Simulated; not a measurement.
**CdTe: relaxing cell and atoms**

The task, for CdTe: 2 runs in a chain (relaxing cell and atoms).

Computed with an electronic-structure code (DFT PBEsol, spin-orbit coupling, plane waves, PAW, unless a step's input says otherwise).

## (1) The starting structure

The structure is trigonal, space group P3_121 (No. 152). Conventional cell: a = 4.625 Å, b = 4.625 Å, c = 10.500 Å, α = 90.00°, β = 90.00°, γ = 120.00°. Cd (site symmetry 2) is surrounded by 4 Te at 2.89 to 2.91 Å. Around Te (site symmetry 2) lie 4 Cd at 2.89 to 2.91 Å.

As a file:

```cif
data_structure
_symmetry_space_group_name_H-M 'P 1'
_symmetry_Int_Tables_number 1
_cell_length_a 4.6247
_cell_length_b 4.6247
_cell_length_c 10.5000
_cell_angle_alpha 90.000
_cell_angle_beta 90.000
_cell_angle_gamma 120.000
_cell_volume 194.48
loop_
_atom_site_label
_atom_site_type_symbol
_atom_site_fract_x
_atom_site_fract_y
_atom_site_fract_z
_atom_site_occupancy
Cd1 Cd 0.00000 0.49363 0.66667 1
Cd2 Cd 0.50637 0.50637 0.00000 1
Cd3 Cd 0.49363 0.00000 0.33333 1
Te1 Te 0.00000 0.49712 0.16667 1
Te2 Te 0.50288 0.50288 0.50000 1
Te3 Te 0.49712 0.00000 0.83333 1
```

The structure rests on an entry of the Materials Project (structure only); cell or positions may have been set otherwise for this series.

## (2) Cell and atoms relaxed at 4 GPa

input.yaml reads:

```yaml
crystal:
  lattice:
    - [4.6246684451, 0.0, 0.0]
    - [-2.3123342226, 4.0050803575, 0.0]
    - [0.0, 0.0, 10.499976]
  atoms:
    - { symbol: Cd, position: [0.0, 0.493627, 0.66666667] }
    - { symbol: Cd, position: [0.506373, 0.506373, 0.0] }
    - { symbol: Cd, position: [0.493627, 0.0, 0.33333333] }
    - { symbol: Te, position: [0.0, 0.497123, 0.16666667] }
    - { symbol: Te, position: [0.502877, 0.502877, 0.5] }
    - { symbol: Te, position: [0.497123, 0.0, 0.83333333] }
scf:
  occupations: { method: gaussian, width: 0.03 }
output:
  forces: true
  stress: true
  eigenvalues: true
  write_density: true
  write_potential: true
  elf: true
  volumetric_format: npy
hamiltonian:
  xc: pbesol
magnetization:
  noncollinear: true
  spin_orbit: true
basis:
  ecutwfc: 450
kpoints:
  mp_grid: { grid: [12, 12, 6] }
relax:
  f_tol: 0.005
  max_steps: 60
  cell: { stress_tol: 0.03, p_target: 4 }
```

Launch:

```
> dft run input.yaml --threads 4 --pin off --max-ram 10240MiB --backend cpu --events-out ev --progress --plain --runs-dir out
```

Standard output:

```text
Warning: RAYON_NUM_THREADS=4 ignored (pool sized by the plan → 4); use --threads N
Engine: dft, x86_64-unknown-linux-gnu
Pseudopotentials: kind: paw_fr
Pseudopotential: Cd, paw_fr, valence charge 20, recommended cutoff 420 eV (normal), Cd.paw#standard-fr
Pseudopotential: Te, paw_fr, valence charge 16, recommended cutoff 420 eV (normal), Te.paw#standard-fr
Functional definition: PBEsol
  exchange = pbesol_x
  correlation = pbesol_c
non-collinear run that drives no moment, with spin-orbit: no starting moment large enough to seed its density (crystal.atoms[].spin), no starting occupations that ask for one, no magnetisation constraint and no magnetic field, so the semilocal B_xc is pinned to zero
Crystal: 6 atoms, lattice volume = 194.482 Å³
Basis set: ecut = 450 eV, 4123 PW (Γ), exchange–correlation on 64×64×150 points (8 copies of the dense FFT grid, shifted against one another)
Bands: 130, of which v1, the nominal top of the filled ones, is band 108 counted from 1 (107 counted from 0)
Symmetry: 6 space group operations + 6 with time reversal
Magnetic group: BNS 152.34 (UNI 1264), of the structure as read, at distance tolerance 5.8e-5 Å
k-points: 100 of 864 (time reversal used)
Projection manifold: j_resolved (fully-relativistic pseudo-atomic orbitals)
Non-local potential: Cd, projectors of the file, l = 0: 3, l = 1: 4, l = 2: 4, l = 3: 2
Non-local potential: Te, projectors of the file, l = 0: 2, l = 1: 4, l = 2: 4, l = 3: 4
PAW form: soft (Blöchl's): semilocal exchange-correlation on the pseudo side does not see the compensation charge
PAW frozen core: Cd, regenerated for the run's functional, and the local potential with it (the file was generated under x = pbe(κ = 0.804, μ = 0.2195149727645171), c = pbe(β = 0.06672455060314922))
PAW frozen core: Te, regenerated for the run's functional, and the local potential with it (the file was generated under x = pbe(κ = 0.804, μ = 0.2195149727645171), c = pbe(β = 0.06672455060314922))
PAW one-centre angular grid: Cd, 590 points (default); XC on 64 Gauss nodes
PAW one-centre angular grid: Te, 590 points (default); XC on 64 Gauss nodes
Initial density: superposition of atomic densities (chi_scale 0.1, normalization cell, long waves kept (reshape's long-wave potential 0.00 eV rms))
Initial wavefunctions: pseudopotential atomic-orbital guess
Functional: x = pbesol(κ = 0.804, μ = 0.12345679012345678), c = pbesol(β = 0.046)
SCF iter   1: F=—  HF=-45274.529910 eV  |F-HF|=—  |Δ(HF+E_count)|=         —  Δρ=2.21e-2  dr2=6.82e-1  dr2_m=0.00e0 (ungated)  ethr=3.10e-3  |M|=0.00e0 ∫|m|=0.00e0 μB  |m|>n=0.0e0 m-floor=0.0e0 τ_xc=0.0e0  β_m=0.30  ⟨swp⟩=8.9  Hψ=66567  notcnv=0  defer=156
preconditioner: auto → Resta (q_TF=auto, 2.474 Å⁻¹)  ε∞=4.2  [insulator: Δε(μ)=0.481 eV  Ē_g=11.001 eV  σ=0.030 eV  W_gap=0.74  n_scr=50 (ndim 8)  ℏωp=19.6 eV  f_vac=0.041  D(μ)=0.15/eV (n_scr^D=0)  ε∞_Penn≈4.2]
spin=Noncollinear: Resta preconditioning applied to the charge; magnetization (m_x, m_y, m_z) channels mix plain (no charge-response kernel on spin).
SCF iter   2: F=—  HF=-45274.394129 eV  |F-HF|=—  |Δ(HF+E_count)|=   1.36e-1  Δρ=1.47e-2  dr2=3.12e-1  dr2_m=0.00e0 (ungated)  ethr=6.31e-4  |M|=0.00e0 ∫|m|=0.00e0 μB  |m|>n=0.0e0 m-floor=0.0e0 τ_xc=0.0e0  β_m=0.57  ⟨swp⟩=2.0  Hψ=15584  notcnv=0  defer=1614
SCF iter   3: F=—  HF=-45274.320984 eV  |F-HF|=—  |Δ(HF+E_count)|=   7.31e-2  Δρ=3.34e-3  dr2=2.22e-2  dr2_m=0.00e0 (ungated)  ethr=2.89e-4  |M|=0.00e0 ∫|m|=0.00e0 μB  |m|>n=0.0e0 m-floor=0.0e0 τ_xc=0.0e0  β_m=0.73  ⟨swp⟩=3.0  Hψ=20739  notcnv=0  defer=1614
SCF iter   4: F=—  HF=-45274.317695 eV  |F-HF|=—  |Δ(HF+E_count)|=   3.29e-3  Δρ=7.12e-4  dr2=1.03e-3  dr2_m=0.00e0 (ungated)  ethr=2.06e-5  |M|=0.00e0 ∫|m|=0.00e0 μB  |m|>n=0.0e0 m-floor=0.0e0 τ_xc=0.0e0  β_m=0.70  ⟨swp⟩=2.0  Hψ=17516  notcnv=0  defer=1614
SCF iter   5: F=—  HF=-45274.317622 eV  |F-HF|=—  |Δ(HF+E_count)|=   7.22e-5  Δρ=2.68e-4  dr2=1.04e-4  dr2_m=0.00e0 (ungated)  ethr=9.57e-7  |M|=0.00e0 ∫|m|=0.00e0 μB  |m|>n=0.0e0 m-floor=0.0e0 τ_xc=0.0e0  β_m=0.85  ⟨swp⟩=2.0  Hψ=19894  notcnv=0  defer=1614
SCF iter   6: F=—  HF=-45274.317711 eV  |F-HF|=—  |Δ(HF+E_count)|=   8.89e-5  Δρ=7.77e-5  dr2=1.37e-5  dr2_m=0.00e0 (ungated)  ethr=9.65e-8  |M|=0.00e0 ∫|m|=0.00e0 μB  |m|>n=0.0e0 m-floor=0.0e0 τ_xc=0.0e0  β_m=0.87  ⟨swp⟩=2.1  Hψ=16584  notcnv=0  defer=1614
SCF iter   7: F=—  HF=-45274.317737 eV  |F-HF|=—  |Δ(HF+E_count)|=   2.55e-5  Δρ=1.88e-5  dr2=7.82e-7  dr2_m=0.00e0 (ungated)  ethr=1.27e-8  |M|=0.00e0 ∫|m|=0.00e0 μB  |m|>n=0.0e0 m-floor=0.0e0 τ_xc=0.0e0  β_m=0.93  ⟨swp⟩=2.0  Hψ=16348  notcnv=0  defer=1614
SCF iter   8: F=-45274.317737 eV  HF=-45274.317737 eV  |F-HF|=9.83e-9  |Δ(HF+E_count)|=   4.51e-7  Δρ=2.45e-6  dr2=1.33e-8  dr2_m=0.00e0 (ungated)  ethr=9.26e-11  |M|=0.00e0 ∫|m|=0.00e0 μB  |m|>n=0.0e0 m-floor=0.0e0 τ_xc=0.0e0  ⟨swp⟩=15.6  Hψ=102935  notcnv=0
SCF 1 converged in 8 iterations: F = -45274.317737 eV  dr2 = 1.33e-8
relax step   1: F+E_penalty+E_count = -45274.31773715 eV  Δ(F+E_penalty+E_count) = +0.000e0 eV  max|allowed force component| = 1.016e-2 eV/Å  Δτ_max = 0.0000 Å  P = -2.631 GPa  Ω = 194.482 Å³  (8 SCF iters, dr2 threshold 1.00e-7 eV, accepted)
[... from here on, the SCF cycles and remarks between the steps are left out ...]
relax step   2: F+E_penalty+E_count = -45274.22363866 eV  Δ(F+E_penalty+E_count) = +9.410e-2 eV  max|allowed force component| = 2.206e-2 eV/Å  Δτ_max = 0.0021 Å  P = +4.873 GPa  Ω = 167.171 Å³  energy of the carried Pulay correction = +4.504e-3 eV  (6 SCF iters, dr2 threshold 6.00e-7 eV, accepted)
relax step   3: F+E_penalty+E_count = -45274.29631463 eV  Δ(F+E_penalty+E_count) = -7.268e-2 eV  max|allowed force component| = 1.642e-2 eV/Å  Δτ_max = 0.0097 Å  P = +3.779 GPa  Ω = 169.792 Å³  energy of the carried Pulay correction = +4.022e-3 eV  (5 SCF iters, dr2 threshold 6.00e-7 eV, accepted)
relax step   4: F+E_penalty+E_count = -45274.28558346 eV  Δ(F+E_penalty+E_count) = +1.073e-2 eV  max|allowed force component| = 3.383e-2 eV/Å  Δτ_max = 0.0254 Å  P = +3.929 GPa  Ω = 169.271 Å³  energy of the carried Pulay correction = +4.117e-3 eV  (6 SCF iters, dr2 threshold 1.50e-7 eV, accepted)
relax step   5: F+E_penalty+E_count = -45274.28185922 eV  Δ(F+E_penalty+E_count) = +3.724e-3 eV  max|allowed force component| = 8.803e-2 eV/Å  Δτ_max = 0.1144 Å  P = +3.888 GPa  Ω = 168.415 Å³  energy of the carried Pulay correction = +4.274e-3 eV  (7 SCF iters, dr2 threshold 7.15e-8 eV, accepted)
relax step   6: F+E_penalty+E_count = -45274.28835874 eV  Δ(F+E_penalty+E_count) = -6.500e-3 eV  max|allowed force component| = 9.073e-2 eV/Å  Δτ_max = 0.1997 Å  P = +3.288 GPa  Ω = 166.629 Å³  energy of the carried Pulay correction = +4.605e-3 eV  (6 SCF iters, dr2 threshold 4.84e-7 eV, accepted)
relax step   7: F+E_penalty+E_count = -45274.26510130 eV  Δ(F+E_penalty+E_count) = +2.326e-2 eV  max|allowed force component| = 9.232e-2 eV/Å  Δτ_max = 0.0345 Å  P = +3.541 GPa  Ω = 165.177 Å³  energy of the carried Pulay correction = +4.878e-3 eV  (5 SCF iters, dr2 threshold 6.00e-7 eV, accepted)
relax step   8: F+E_penalty+E_count = -45274.17938821 eV  Δ(F+E_penalty+E_count) = +8.571e-2 eV  max|allowed force component| = 4.297e-2 eV/Å  Δτ_max = 0.1953 Å  P = +3.690 GPa  Ω = 159.677 Å³  energy of the carried Pulay correction = +5.949e-3 eV  (7 SCF iters, dr2 threshold 6.00e-7 eV, accepted)
relax step   9: F+E_penalty+E_count = -45274.07965274 eV  Δ(F+E_penalty+E_count) = +9.974e-2 eV  max|allowed force component| = 1.525e-1 eV/Å  Δτ_max = 0.1959 Å  P = +4.253 GPa  Ω = 153.499 Å³  energy of the carried Pulay correction = +7.224e-3 eV  (7 SCF iters, dr2 threshold 3.88e-7 eV, accepted)
relax step  10: F+E_penalty+E_count = -45273.86857667 eV  Δ(F+E_penalty+E_count) = +2.111e-1 eV  max|allowed force component| = 5.145e-1 eV/Å  Δτ_max = 0.1941 Å  P = +6.549 GPa  Ω = 148.392 Å³  energy of the carried Pulay correction = +8.341e-3 eV  (7 SCF iters, dr2 threshold 6.00e-7 eV, rejected (line search))
relax step  11: F+E_penalty+E_count = -45274.10237187 eV  Δ(F+E_penalty+E_count) = -2.272e-2 eV  max|allowed force component| = 8.911e-2 eV/Å  Δτ_max = 0.0971 Å  P = +3.911 GPa  Ω = 153.028 Å³  energy of the carried Pulay correction = +7.325e-3 eV  (11 SCF iters, accepted)
relax step  12: F+E_penalty+E_count = -45274.09971200 eV  Δ(F+E_penalty+E_count) = +2.660e-3 eV  max|allowed force component| = 7.302e-3 eV/Å  Δτ_max = 0.0974 Å  P = +4.030 GPa  Ω = 152.368 Å³  energy of the carried Pulay correction = +7.466e-3 eV  (6 SCF iters, dr2 threshold 4.96e-7 eV, accepted)
relax step  13: F+E_penalty+E_count = -45274.10237922 eV  Δ(F+E_penalty+E_count) = -2.667e-3 eV  max|allowed force component| = 1.673e-4 eV/Å  Δτ_max = 0.0085 Å  P = +3.979 GPa  Ω = 152.469 Å³  energy of the carried Pulay correction = +7.445e-3 eV  (6 SCF iters, dr2 threshold 1.50e-8 eV, accepted)
relax step  14: F+E_penalty+E_count = -45274.10090943 eV  Δ(F+E_penalty+E_count) = +1.470e-3 eV  max|allowed force component| = 2.531e-5 eV/Å  Δτ_max = 0.0002 Å  P = +4.008 GPa  Ω = 152.409 Å³  energy of the carried Pulay correction = +7.457e-3 eV  (5 SCF iters, dr2 threshold 4.24e-9 eV, accepted)
relax step  15: F+E_penalty+E_count = -45274.09802574 eV  Δ(F+E_penalty+E_count) = +2.884e-3 eV  max|allowed force component| = 2.568e-5 eV/Å  Δτ_max = 0.0000 Å  P = +3.981 GPa  Ω = 152.409 Å³  stress off target by 1.97e-2 GPa  SCF on the basis re-selected at this cell (its energy is not comparable with the rows above)  (7 SCF iters)
basis re-selected at this cell: Δ(F+E_penalty+E_count) = +2.884e-3 eV, ΔP = -0.027 GPa vs the last step (what re-selecting the basis moved, of the pressure what is left beyond the Pulay correction that the steps carried, after the strain that the cell walked since its last selection, with what the two solves' SCF thresholds leave and, on support functions, any second-order correction that the steps lacked; it is no measure of the basis error at this ecutwfc). The dense FFT grid was sized anew with the basis: this SCF ran on 30×30×72 points, the steps before it on 32×32×75, so part of this shift can come from that change (see relax.cell in the input reference). This SCF's stress stands 1.97e-2 GPa from its target on what of the cell is left free (relax.cell.stress_tol is 3.00e-2 GPa) and its largest allowed force component is 2.57e-5 eV/Å (relax.f_tol is 5.00e-3 eV/Å): within both
SCF converged after 7 iterations
Magnetization: |M| = 0.0000 μB,  M = (+0.0000, +0.0000, +0.0000) μB
Absolute magnetization: 0.0000 μB (∫|m|)
  site 0: m = (+0.0000, +0.0000, +0.0000) μB, |m| = 0.0000 μB  (R = 1.21 Å)
  site 1: m = (+0.0000, +0.0000, +0.0000) μB, |m| = 0.0000 μB  (R = 1.21 Å)
  site 2: m = (+0.0000, +0.0000, +0.0000) μB, |m| = 0.0000 μB  (R = 1.21 Å)
  site 3: m = (+0.0000, +0.0000, +0.0000) μB, |m| = 0.0000 μB  (R = 1.21 Å)
  site 4: m = (+0.0000, +0.0000, +0.0000) μB, |m| = 0.0000 μB  (R = 1.21 Å)
  site 5: m = (+0.0000, +0.0000, +0.0000) μB, |m| = 0.0000 μB  (R = 1.21 Å)
Free energy (F): -45274.098026 eV
Harris-Foulkes:  -45274.098026 eV  (|F-HF|=7.28e-12)
Internal energy: -45274.096640 eV  (E = F + TS)
E sigma→0 (E₀):  -45274.097333 eV
Entropy (-TS):   -0.001386 eV (-0.231 meV/atom)
Fermi energy:    11.886634 eV
--- Per-component energies (eV) ---
  E_band       = -1938.439003
  E_kinetic    = 2064.940881
  E_local      = -12956.035639  (includes V_loc(G=0)·N_el)
  E_nonlocal   = -817.798995
  E_hartree    = 6754.998988
  E_xc         = -900.695206
  E_vxc        = -981.078276  (∫ρ·V_xc dr)
  E_paw        = -25809.547326  (= ΣΔE_a)
  E_vpaw       = -2758.464985  (= ΣTr[D̂ρ^β])
  E_aug_tail   = -0.000038  (compensation charges beyond the density's cutoff)
  E_ewald      = -13612.127684
  E_core_change = 2.168379  (= ΣΔE_core)
  E_smearing   = -0.001386  (= −TS)
  E_closure    = 0.000000  (closes the sum)
  Σ components = -45274.098026   (vs F -45274.098026, Δ=0.00e0)
--- Forces (eV/Å), atoms counted from 1 ---
  atom   1  Cd    -0.00000604     0.00001047    -0.00000000
  atom   2  Cd    -0.00000604    -0.00001047    -0.00000000
  atom   3  Cd     0.00001209     0.00000000     0.00000000
  atom   4  Te     0.00001284    -0.00002224    -0.00000000
  atom   5  Te     0.00001284     0.00002224     0.00000000
  atom   6  Te    -0.00002568    -0.00000000    -0.00000000
  max |Σ_I F_I| component: 8.77e-21 eV/Å
--- Stress (GPa, compression-positive) ---
        3.980345      -0.000000       0.000000
       -0.000000       3.980345       0.000000
        0.000000       0.000000       3.982887
  P = ⅓ Tr σ = 3.9812 GPa (39.812 kbar)
--- Band table (eV; the first three rows and the last of 100) ---
  k-point 0: bands = ["-90.5131", "-90.5131", "-90.5131", "-90.5131", "-90.5131", "-90.5131", "-55.6761", "-55.6761", "-55.6761", "-55.6761", "-55.6760", "-55.6760", "-49.8277", "-49.8277", "-49.8277", "-49.8277", "-49.8273", "-49.8273", "-49.8272", "-49.8272", "-49.8272", "-49.8272", "-49.8271", "-49.8271", "-25.3498", "-25.3498", "-25.3493", "-25.3493", "-25.3493", "-25.3493", "-25.3489", "-25.3489", "-25.3476", "-25.3476", "-25.3476", "-25.3476", "-23.8847", "-23.8847", "-23.8846", "-23.8846", "-23.8846", "-23.8846", "-23.8844", "-23.8844", "-23.8827", "-23.8827", "-23.8827", "-23.8827", "-23.8789", "-23.8789", "-23.8775", "-23.8775", "-23.8775", "-23.8775", "-0.5198", "-0.5198", "0.4114", "0.4114", "0.4114", "0.4114", "2.8731", "2.8731", "2.8731", "2.8731", "2.9200", "2.9200", "2.9200", "2.9200", "2.9560", "2.9560", "2.9562", "2.9562", "3.4590", "3.4590", "3.4590", "3.4590", "3.6283", "3.6283", "3.6285", "3.6285", "3.6477", "3.6477", "3.6477", "3.6477", "3.6580", "3.6580", "3.6799", "3.6799", "3.6799", "3.6799", "6.9863", "6.9863", "6.9863", "6.9863", "10.5873", "10.5873", "11.3647", "11.3647", "11.3647", "11.3647", "11.5775", "11.5775", "11.5803", "11.5803", "11.9613", "11.9613", "11.9613", "11.9613", "12.7027", "12.7027", "14.6933", "14.6933", "14.6933", "14.6933", "16.2605", "16.2605", "16.2605", "16.2605", "16.5220", "16.5220", "16.5220", "16.5220", "17.2965", "17.2965", "17.2965", "17.2965", "19.0047", "19.0047", "19.0078", "19.0078"]
[... 3 lines left out ...]
--- Relaxed structure (14 steps of the walk, 13 accepted, 1 SCFs on fresh bases) ---
  F+E_penalty+E_count = -45274.09802574 eV   max|allowed force component| = 2.568e-5 eV/Å   (the final SCF, on the basis selected at the relaxed cell)
  cell:  # Å, volume = 152.4094 Å³
    - [4.157638715081557, 2.5952288565816226e-11, -5.540260904865024e-17]
    - [-2.078819357563254, 3.600620747005345, 2.7701304524446652e-17]
    - [-1.257876261307442e-16, -4.665715415692192e-28, 10.180932949552181]
  atoms:
    - { symbol: Cd, position: [4.792529770239482e-17, 0.33333092303719886, 0.6666666666666666] }
    - { symbol: Cd, position: [0.666669076962801, 0.666669076962801, 3.2190875065928534e-18] }
    - { symbol: Cd, position: [0.3333309230371988, 4.002355297834157e-19, 0.3333333333333333] }
    - { symbol: Te, position: [8.830915736857822e-17, 0.3333395887898198, 0.16666666666666666] }
    - { symbol: Te, position: [0.6666604112101804, 0.6666604112101804, 0.5] }
    - { symbol: Te, position: [0.33333958878981973, -2.2866642535828556e-19, 0.8333333333333335] }
```

It took 61 min on 4 threads of Intel Xeon Platinum 8259CL at 2.50GHz (Skylake/Cascade Lake), shared host; peak memory 4.8 GiB.

Step by step:

| step | E - E(step 1) (eV/cell) | largest force component (eV/Å) | pressure (GPa) | volume (Å³) |
| --- | --- | --- | --- | --- |
| 1 | 0.0000 | 0.0102 | -2.63 | 194.48 |
| 2 | 0.0941 | 0.0221 | 4.87 | 167.17 |
| 3 | 0.0214 | 0.0164 | 3.78 | 169.79 |
| 4 | 0.0322 | 0.0338 | 3.93 | 169.27 |
| 5 | 0.0359 | 0.0880 | 3.89 | 168.42 |
| 6 | 0.0294 | 0.0907 | 3.29 | 166.63 |
| 7 | 0.0526 | 0.0923 | 3.54 | 165.18 |
| 8 | 0.1383 | 0.0430 | 3.69 | 159.68 |
| 9 | 0.2381 | 0.1525 | 4.25 | 153.50 |
| 10 | 0.4492 | 0.5145 | 6.55 | 148.39 |
| 11 | 0.2154 | 0.0891 | 3.91 | 153.03 |
| 12 | 0.2180 | 0.0073 | 4.03 | 152.37 |
| 13 | 0.2154 | 0.0002 | 3.98 | 152.47 |
| 14 | 0.2168 | 0.0000 | 4.01 | 152.41 |
| 15 | 0.2197 | 0.0000 | 3.98 | 152.41 |

Step 1 is the start. Step 15 repeats the geometry before it on a plane-wave basis chosen anew for that cell, so its energy need not be comparable with the rows above. Step 10 was tried and not accepted.

«Before» is this run's own start.

|  | before | after | change |
| --- | --- | --- | --- |
| a (Å) | 4.625 | 4.158 | -10.1 % |
| b (Å) | 4.625 | 4.158 | -10.1 % |
| c (Å) | 10.500 | 10.181 | -3.0 % |
| volume (Å³/atom) | 32.41 | 25.40 | -21.6 % |
| shortest distance (Å) | 2.894 | 2.940 | +1.6 % |
| space group (0.01 Å) | P3_121 | Fm-3m | changed |

Density in a lattice plane of the grid's cell (edges 4.16 and 10.18 Å, at 0.000 of the third edge), which holds Cd and Te.

Values in e/Å³, 12 rows by 6 columns:
```
 0.16  0.49  1.12  0.49  0.16  0.11
 0.22  2.54 16.89  2.54  0.22  0.08
 0.16  0.49  1.12  0.49  0.16  0.11
 0.14  0.09  0.09  0.09  0.14  0.24
 0.16  0.05  0.03  0.05  0.16  0.27
 0.22  0.09  0.06  0.09  0.22  0.35
 0.16  0.42  1.53  0.42  0.16  0.17
 0.14  3.97 26.56  3.97  0.14  0.08
 0.16  0.42  1.53  0.42  0.16  0.17
 0.22  0.09  0.06  0.09  0.22  0.35
 0.16  0.05  0.03  0.05  0.16  0.27
 0.14  0.09  0.09  0.09  0.14  0.24
```
Columns run along the first of these edges and rows up along the second, over one cell in 6 and 12 even steps from the bottom left corner. Atoms in the plane (fractional): Cd at (0.33, 0.33), Te at (0.33, 0.83).

ELF in the same plane.

Ten even steps from ' ' (0.02) to '@' (0.83):
```
::++######**--......
++##++--==**##--....
****::    ==**++..::
****--    ==##==....
--##**++++****::....
..--******++::......
....................
::..        ::------
**--      ..==**####
**--..    ::++######
**::........--**####
::..--++==::::--====
..::**@@%%++::......
..::++%%##==....::::
--..::----::::==**++
**--......::==######
**--..    ..++######
++::      ..--++****
::..        ..::::::
....::----::........
```
Columns run along the first of these edges and rows up along the second, over one cell in 10 and 20 even steps from the bottom left corner. Atoms in the plane (fractional): Cd at (0.33, 0.33), Te at (0.33, 0.83).

Both are smooth fields of the valence electrons: close to the nuclei they are not physical.

The highest ELF values outside the cores: 0.63 beside Te, off the lines to its neighbours, 1.3 Å from Te; 0.63 on the Te–Cd line, 1.2 Å from Te.

(Continued in part 2 of 2.)
